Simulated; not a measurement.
# Al2F4H2O2: single points with varied inputs

How do the results and run time of Al2F4H2O2 respond when the settings are drawn wide?

Computed with an electronic-structure code, Gaussian basis. Level: the settings change from run to run.

### Step 1. The geometry

The geometry comes from an earlier relaxation with PBE0-D4 in a triple-zeta def2 set; it is a stationary point, not always the lowest conformer.

SMILES `[F][Al-]1([F])[OH+][Al-]([F])([F])[OH+]1`, 10 atoms, charge 0, spin multiplicity 1.

Atoms are counted from 1 here; the program's logs count them from 0.

Bond lengths: F1–Al2 1.642 Å, Al2–F3 1.642 Å, Al2–O4 1.825 Å, Al2–O8 1.825 Å, O4–Al5 1.825 Å, O4–H9 0.958 Å, Al5–F6 1.642 Å, Al5–F7 1.642 Å, Al5–O8 1.825 Å, O8–H10 0.958 Å. Angles: F1–Al2–F3 118.4°, F1–Al2–O4 115.1°, F1–Al2–O8 110.4°, F3–Al2–O4 110.4°, F3–Al2–O8 115.1°, O4–Al2–O8 82.0°, Al2–O4–Al5 98.0°, Al2–O4–H9 125.8°, Al5–O4–H9 125.8°, O4–Al5–F6 110.4°, O4–Al5–F7 115.1°, O4–Al5–O8 82.0°, F6–Al5–F7 118.4°, F6–Al5–O8 115.1°, F7–Al5–O8 110.4°, Al2–O8–Al5 98.0°, Al2–O8–H10 125.8°, Al5–O8–H10 125.8°.

### Step 2. PBE0-DH/aug-cc-pVTZ

Set apart from the defaults: relativity set to none, high accuracy.

The input, in.yaml:

```yaml
crystal:
  periodic: [false, false, false]
  atoms:
    - {symbol: F, position_ang: [2.209791, -1.410840, -0.181599]}
    - {symbol: Al, position_ang: [0.731995, -1.075956, 0.450631]}
    - {symbol: F, position_ang: [0.147282, -2.054003, 1.632708]}
    - {symbol: O, position_ang: [0.452333, 0.675568, 0.878340]}
    - {symbol: Al, position_ang: [-0.731894, 1.076012, -0.450657]}
    - {symbol: F, position_ang: [-2.209718, 1.410864, 0.181547]}
    - {symbol: F, position_ang: [-0.147209, 2.054029, -1.632760]}
    - {symbol: O, position_ang: [-0.452289, -0.675530, -0.878317]}
    - {symbol: H, position_ang: [0.445472, 1.041494, 1.763190]}
    - {symbol: H, position_ang: [-0.445762, -1.041650, -1.763082]}
basis:
  gaussian: {orbitals: aug-cc-pVTZ}
hamiltonian: {xc: {name: PBE0-DH}, pseudopotentials: {relativity: none}}
accuracy: high
output: {forces: true}
```

Command:

```
$ dft run in.yaml --threads 4 --pin off --events-out ev --progress --plain --max-ram 11315MiB
```

Log (excerpt; [...] marks lines left out):

```text
Functional definition: PBE0-DH
  name "PBE0-DH"
  cite "Brémond & Adamo, J. Chem. Phys. 135, 024106 (2011) doi:10.1063/1.3604569"
  cite "Perdew, Burke & Ernzerhof, Phys. Rev. Lett. 77, 3865 (1996) doi:10.1103/PhysRevLett.77.3865"
[...]
6475 factors; integrals over basis functions are off by at most 4.2e-9 eV
[...]
mean field -28180.02644281 eV, -1035.5968706652 hartree, gradient 2.7e-8 eV, S^2 0.000000; 0 other end points of the search recorded, 0 dependent functions left out
16 core orbitals not correlated: weight in the atoms' cores, before any rotation towards them, 1.000 or more for the frozen orbitals, at most 0.000 for the correlated occupied ones
reference -28180.02644858 eV, -1035.5968708773 hartree; 24, 24 occupied and 382, 382 virtual orbitals, 6475 factors
second order -54.52736892 eV of doubles, -0.00000000 eV of singles
[...]
Total energy: -28186.84236969 eV, -1035.8473513583 hartree
Atom 0 at     2.209791    -1.410840    -0.181599 Å, force     0.045868    -0.008477    -0.021140 eV/Å
Atom 1 at     0.731995    -1.075956     0.450631 Å, force    -0.011549     0.016340    -0.006884 eV/Å
Atom 2 at     0.147282    -2.054003     1.632708 Å, force    -0.020107    -0.029009     0.036864 eV/Å
Atom 3 at     0.452333     0.675568     0.878340 Å, force    -0.035908     0.067245     0.218881 eV/Å
Atom 4 at    -0.731894     1.076012    -0.450657 Å, force     0.010940    -0.016721     0.006963 eV/Å
Atom 5 at    -2.209718     1.410864     0.181547 Å, force    -0.045662     0.008558     0.021130 eV/Å
Atom 6 at    -0.147209     2.054029    -1.632760 Å, force     0.020268     0.029157    -0.036902 eV/Å
Atom 7 at    -0.452289    -0.675530    -0.878317 Å, force     0.035957    -0.067124    -0.218671 eV/Å
Atom 8 at     0.445472     1.041494     1.763190 Å, force     0.010485    -0.098369    -0.251901 eV/Å
Atom 9 at    -0.445762    -1.041650    -1.763082 Å, force    -0.010291     0.098399     0.251658 eV/Å
Dipole moment:    -0.000064    -0.000031     0.000030 e Å
```

It took 4.9 min on 4 threads of Arm Neoverse V2, shared host; peak memory 6.9 GiB.

Largest force 0.271 eV/Å, dipole 0.00 D.

### Step 3. revPBE0/def2-TZVPP

This run has multiplicity 3, finite nuclei.

in.yaml, as its differences from that of step 2:

```diff
@@ -14,5 +14,5 @@
 basis:
-  gaussian: {orbitals: aug-cc-pVTZ}
-hamiltonian: {xc: {name: PBE0-DH}, pseudopotentials: {relativity: none}}
-accuracy: high
+  gaussian: {orbitals: def2-TZVPP, nuclear_model: gaussian}
+magnetization: {spin_polarized: true, initial_magnetization: 2}
+hamiltonian: {xc: {name: revPBE0}}
 output: {forces: true}
```

Launched as before.

Log (excerpt; [...] marks lines left out):

```text
Functional definition: revPBE0
  name "revPBE0"
  cite "Zhang & Yang, Phys. Rev. Lett. 80, 890 (1998) doi:10.1103/PhysRevLett.80.890"
  cite "Adamo & Barone, J. Chem. Phys. 110, 6158 (1999) doi:10.1063/1.478522"
  cite "Perdew, Burke & Ernzerhof, Phys. Rev. Lett. 77, 3865 (1996) doi:10.1103/PhysRevLett.77.3865"
[...]
1644 factors; their error is unknown
[...]
mean field -28190.21150498 eV, -1035.9711647962 hartree, gradient 3.3e-6 eV, S^2 2.005946; 8 other end points of the search recorded, 0 dependent functions left out
[...]
reference -28190.21155902 eV, -1035.9711667822 hartree; 41, 39 occupied and 257, 259 virtual orbitals, 1644 factors
Total energy: -28190.21155902 eV, -1035.9711667822 hartree
Atom 0 at     2.209791    -1.410840    -0.181599 Å, force     0.499285     0.069319    -0.259309 eV/Å
Atom 1 at     0.731995    -1.075956     0.450631 Å, force     0.939319    -0.795682     1.580450 eV/Å
Atom 2 at     0.147282    -2.054003     1.632708 Å, force    -0.166311    -0.225256     0.323371 eV/Å
Atom 3 at     0.452333     0.675568     0.878340 Å, force     0.058580    -0.110895    -0.359925 eV/Å
Atom 4 at    -0.731894     1.076012    -0.450657 Å, force    -0.801922     1.764002     0.508400 eV/Å
Atom 5 at    -2.209718     1.410864     0.181547 Å, force    -0.371910     0.076981     0.196788 eV/Å
Atom 6 at    -0.147209     2.054029    -1.632760 Å, force     0.364975     0.266758    -0.342001 eV/Å
Atom 7 at    -0.452289    -0.675530    -0.878317 Å, force    -0.223688     0.668951     1.960542 eV/Å
Atom 8 at     0.445472     1.041494     1.763190 Å, force     0.060324     0.187581     0.349900 eV/Å
Atom 9 at    -0.445762    -1.041650    -1.763082 Å, force    -0.358652    -1.901760    -3.958216 eV/Å
Dipole moment:     0.106807     0.262756     0.453891 e Å
```

It took 81 s on 4 threads of Arm Neoverse V2, shared host; peak memory 1.4 GiB.

Largest force 4.406 eV/Å, dipole 2.57 D, ⟨S²⟩ 2.006.

### Step 4. B97M-V/pcseg-2

Set apart from the defaults: charge +1, multiplicity 2, atoms shaken by 0.08 Å, density fitting with def2-universal-jkfit.

The input, in.yaml:

```yaml
crystal:
  periodic: [false, false, false]
  atoms:
    - {symbol: F, position_ang: [2.337155, -1.381756, -0.096659]}
    - {symbol: Al, position_ang: [0.674602, -1.049421, 0.301754]}
    - {symbol: F, position_ang: [0.005093, -1.990925, 1.511513]}
    - {symbol: O, position_ang: [0.441595, 0.695859, 0.956411]}
    - {symbol: Al, position_ang: [-0.740681, 1.180335, -0.338485]}
    - {symbol: F, position_ang: [-2.314568, 1.384825, 0.217573]}
    - {symbol: F, position_ang: [-0.143007, 2.152672, -1.600974]}
    - {symbol: O, position_ang: [-0.500017, -0.654827, -0.850872]}
    - {symbol: H, position_ang: [0.452284, 0.955114, 1.801392]}
    - {symbol: H, position_ang: [-0.529194, -0.961087, -1.831002]}
basis:
  gaussian: {orbitals: pcseg-2, fitting: {mean_field: def2-universal-jkfit}}
total_charge: 1
magnetization: {spin_polarized: true, initial_magnetization: 1}
hamiltonian: {xc: {name: B97M-V}}
output: {forces: true}
```

Same command.

Log (excerpt; [...] marks lines left out):

```text
Functional definition: B97M-V
  name "B97M-V"
  cite "Mardirossian & Head-Gordon, J. Chem. Phys. 142, 074111 (2015) doi:10.1063/1.4907719"
  cite "Becke, J. Chem. Phys. 107, 8554 (1997) doi:10.1063/1.475007"
  cite "Vydrov & Van Voorhis, J. Chem. Phys. 133, 244103 (2010) doi:10.1063/1.3521275"
  # Of w^i u^j: cxij and so on, Table III.
[...]
  gx(w, u) = cx00 + cx01*u + cx02*u^2 + (cx10 + cx11*u)*w
  gss(w, u) = css00 + css02*u^2 + css10*w + (css32*w^3 + css42*w^4)*u^2
  gos(w, u) = cos00 + cos01*u + cos03*u^3 + cos10*w + cos32*w^3*u^2
[...]
      + integral(e_c_pw_mod_opposite_spin*gos(b97_w_opposite, b97_u_opposite)) + vv10(b, c)
754 factors; integrals over basis functions are off by at most 9.7e-1 eV
[...]
mean field -28187.66473293 eV, -1035.8775726498 hartree, gradient 2.6e-6 eV, S^2 0.753352; 10 other end points of the search recorded, 0 dependent functions left out
[...]
Atom 0 at     2.337155    -1.381756    -0.096659 Å, force    -1.977027     0.352065     0.342478 eV/Å
Atom 1 at     0.674602    -1.049421     0.301754 Å, force     2.723164    -0.857793     2.014063 eV/Å
Atom 2 at     0.005093    -1.990925     1.511513 Å, force     0.382667     0.123371    -0.354850 eV/Å
Atom 3 at     0.441595     0.695859     0.956411 Å, force    -0.593183    -2.050704    -5.819963 eV/Å
Atom 4 at    -0.740681     1.180335    -0.338485 Å, force    -0.605703     0.317516    -0.830841 eV/Å
Atom 5 at    -2.314568     1.384825     0.217573 Å, force     1.150119    -0.024940    -0.340973 eV/Å
Atom 6 at    -0.143007     2.152672    -1.600974 Å, force    -0.534923    -0.910442     1.243729 eV/Å
Atom 7 at    -0.500017    -0.654827    -0.850872 Å, force    -0.673470     0.704040    -3.792447 eV/Å
Atom 8 at     0.452284     0.955114     1.801392 Å, force     0.251182     1.555466     4.957010 eV/Å
Atom 9 at    -0.529194    -0.961087    -1.831002 Å, force    -0.122826     0.791421     2.581794 eV/Å
Dipole moment:     0.056576    -0.042814    -0.102818 e Å
```

Run time: 1.9 min. Hardware: 4 threads of Arm Neoverse V2, shared host; peak memory 0.9 GiB.

Largest force 6.199 eV/Å, ⟨S²⟩ 0.753.

### Step 5. r2SCANh/cc-pVTZ-DK

Options: charge -1, multiplicity 2, restricted open-shell orbitals.

The input, in.yaml:

```yaml
crystal:
  periodic: [false, false, false]
  atoms:
    - {symbol: F, position_ang: [2.209791, -1.410840, -0.181599]}
    - {symbol: Al, position_ang: [0.731995, -1.075956, 0.450631]}
    - {symbol: F, position_ang: [0.147282, -2.054003, 1.632708]}
    - {symbol: O, position_ang: [0.452333, 0.675568, 0.878340]}
    - {symbol: Al, position_ang: [-0.731894, 1.076012, -0.450657]}
    - {symbol: F, position_ang: [-2.209718, 1.410864, 0.181547]}
    - {symbol: F, position_ang: [-0.147209, 2.054029, -1.632760]}
    - {symbol: O, position_ang: [-0.452289, -0.675530, -0.878317]}
    - {symbol: H, position_ang: [0.445472, 1.041494, 1.763190]}
    - {symbol: H, position_ang: [-0.445762, -1.041650, -1.763082]}
basis:
  gaussian: {orbitals: cc-pVTZ-DK}
total_charge: -1
magnetization: {spin_polarized: false, initial_magnetization: 1}
hamiltonian: {xc: {name: r2SCANh}}
```

The command is unchanged.

Log (excerpt; [...] marks lines left out):

```text
Functional definition: r2SCANh
  name "r2SCANh"
  cite "Bursch, Neugebauer, Ehlert & Grimme, J. Chem. Phys. 156, 134105 (2022) doi:10.1063/5.0086040"
  cite "Furness, Kaplan, Ning, Perdew & Sun, J. Phys. Chem. Lett. 11, 8208 (2020) doi:10.1021/acs.jpclett.0c02405"
  cite "Furness, Kaplan, Ning, Perdew & Sun, J. Phys. Chem. Lett. 11, 9248 (2020) doi:10.1021/acs.jpclett.0c03077"
  parent r2scan
[...]
1578 factors; their error is unknown
[...]
mean field -28235.65932921 eV, -1037.6413415312 hartree, gradient 3.4e-5 eV, S^2 0.750000; 2 other end points of the search recorded, 0 dependent functions left out
reference -28235.65935176 eV, -1037.6413423599 hartree; 41, 40 occupied and 235, 236 virtual orbitals, 1578 factors
Total energy: -28235.65935176 eV, -1037.6413423599 hartree
Relativity: scalar
```

It took 52 s on 4 threads of Arm Neoverse V2, shared host; peak memory 1.3 GiB.

### Step 6. SVWN5/def2-SVP

Set apart from the defaults: unrestricted orbitals, atoms shaken by 0.03 Å.

The input, in.yaml:

```yaml
crystal:
  periodic: [false, false, false]
  atoms:
    - {symbol: F, position_ang: [2.176768, -1.413909, -0.215995]}
    - {symbol: Al, position_ang: [0.763857, -1.012113, 0.449645]}
    - {symbol: F, position_ang: [0.130210, -2.029338, 1.600537]}
    - {symbol: O, position_ang: [0.457849, 0.658609, 0.928485]}
    - {symbol: Al, position_ang: [-0.747456, 1.074908, -0.452857]}
    - {symbol: F, position_ang: [-2.227880, 1.416417, 0.170269]}
    - {symbol: F, position_ang: [-0.154026, 2.052447, -1.684059]}
    - {symbol: O, position_ang: [-0.483013, -0.692041, -0.896914]}
    - {symbol: H, position_ang: [0.487992, 1.071932, 1.762031]}
    - {symbol: H, position_ang: [-0.491847, -1.004657, -1.793344]}
basis:
  gaussian: {orbitals: def2-SVP}
magnetization: {spin_polarized: true, initial_magnetization: 0}
hamiltonian: {xc: {name: SVWN5}}
output: {forces: true}
```

The command is unchanged.

Log (excerpt; [...] marks lines left out):

```text
Functional definition: SVWN5
  name "SVWN5"
  cite "Dirac, Proc. Camb. Phil. Soc. 26, 376 (1930) doi:10.1017/S0305004100016108"
  cite "Slater, Phys. Rev. 81, 385 (1951) doi:10.1103/PhysRev.81.385"
  cite "Vosko, Wilk & Nusair, Can. J. Phys. 58, 1200 (1980) doi:10.1139/p80-159"
[...]
1380 factors; their error is unknown
[...]
mean field -28031.05966326 eV, -1030.1224424901 hartree, gradient 4.5e-5 eV, S^2 0.000000; 0 other end points of the search recorded, 0 dependent functions left out
[...]
reference -28031.05971262 eV, -1030.1224443042 hartree; 40, 40 occupied and 90, 90 virtual orbitals, 1380 factors
Total energy: -28031.05971262 eV, -1030.1224443042 hartree
Atom 0 at     2.176768    -1.413909    -0.215995 Å, force     1.269274    -0.178360    -0.532820 eV/Å
Atom 1 at     0.763857    -1.012113     0.449645 Å, force    -1.585170    -1.094791     0.261658 eV/Å
Atom 2 at     0.130210    -2.029338     1.600537 Å, force     0.164003     0.147073    -0.097262 eV/Å
Atom 3 at     0.457849     0.658609     0.928485 Å, force    -0.624537    -0.112476    -2.755236 eV/Å
Atom 4 at    -0.747456     1.074908    -0.452857 Å, force     0.681361    -0.069768    -0.548502 eV/Å
Atom 5 at    -2.227880     1.416417     0.170269 Å, force    -0.203139     0.102889     0.161823 eV/Å
Atom 6 at    -0.154026     2.052447    -1.684059 Å, force    -0.230899    -0.460241     0.691719 eV/Å
Atom 7 at    -0.483013    -0.692041    -0.896914 Å, force     0.349555     1.159212     1.794605 eV/Å
Atom 8 at     0.487992     1.071932     1.762031 Å, force     0.117781     1.051904     2.231281 eV/Å
Atom 9 at    -0.491847    -1.004657    -1.793344 Å, force     0.061773    -0.545444    -1.207265 eV/Å
Dipole moment:     0.070527     0.140937     0.033411 e Å
```

Wall time 1.5 s (4 threads of Arm Neoverse V2, shared host).

Largest force 2.827 eV/Å, dipole 0.77 D, ⟨S²⟩ 0.000.

[end of part 1 of 2]
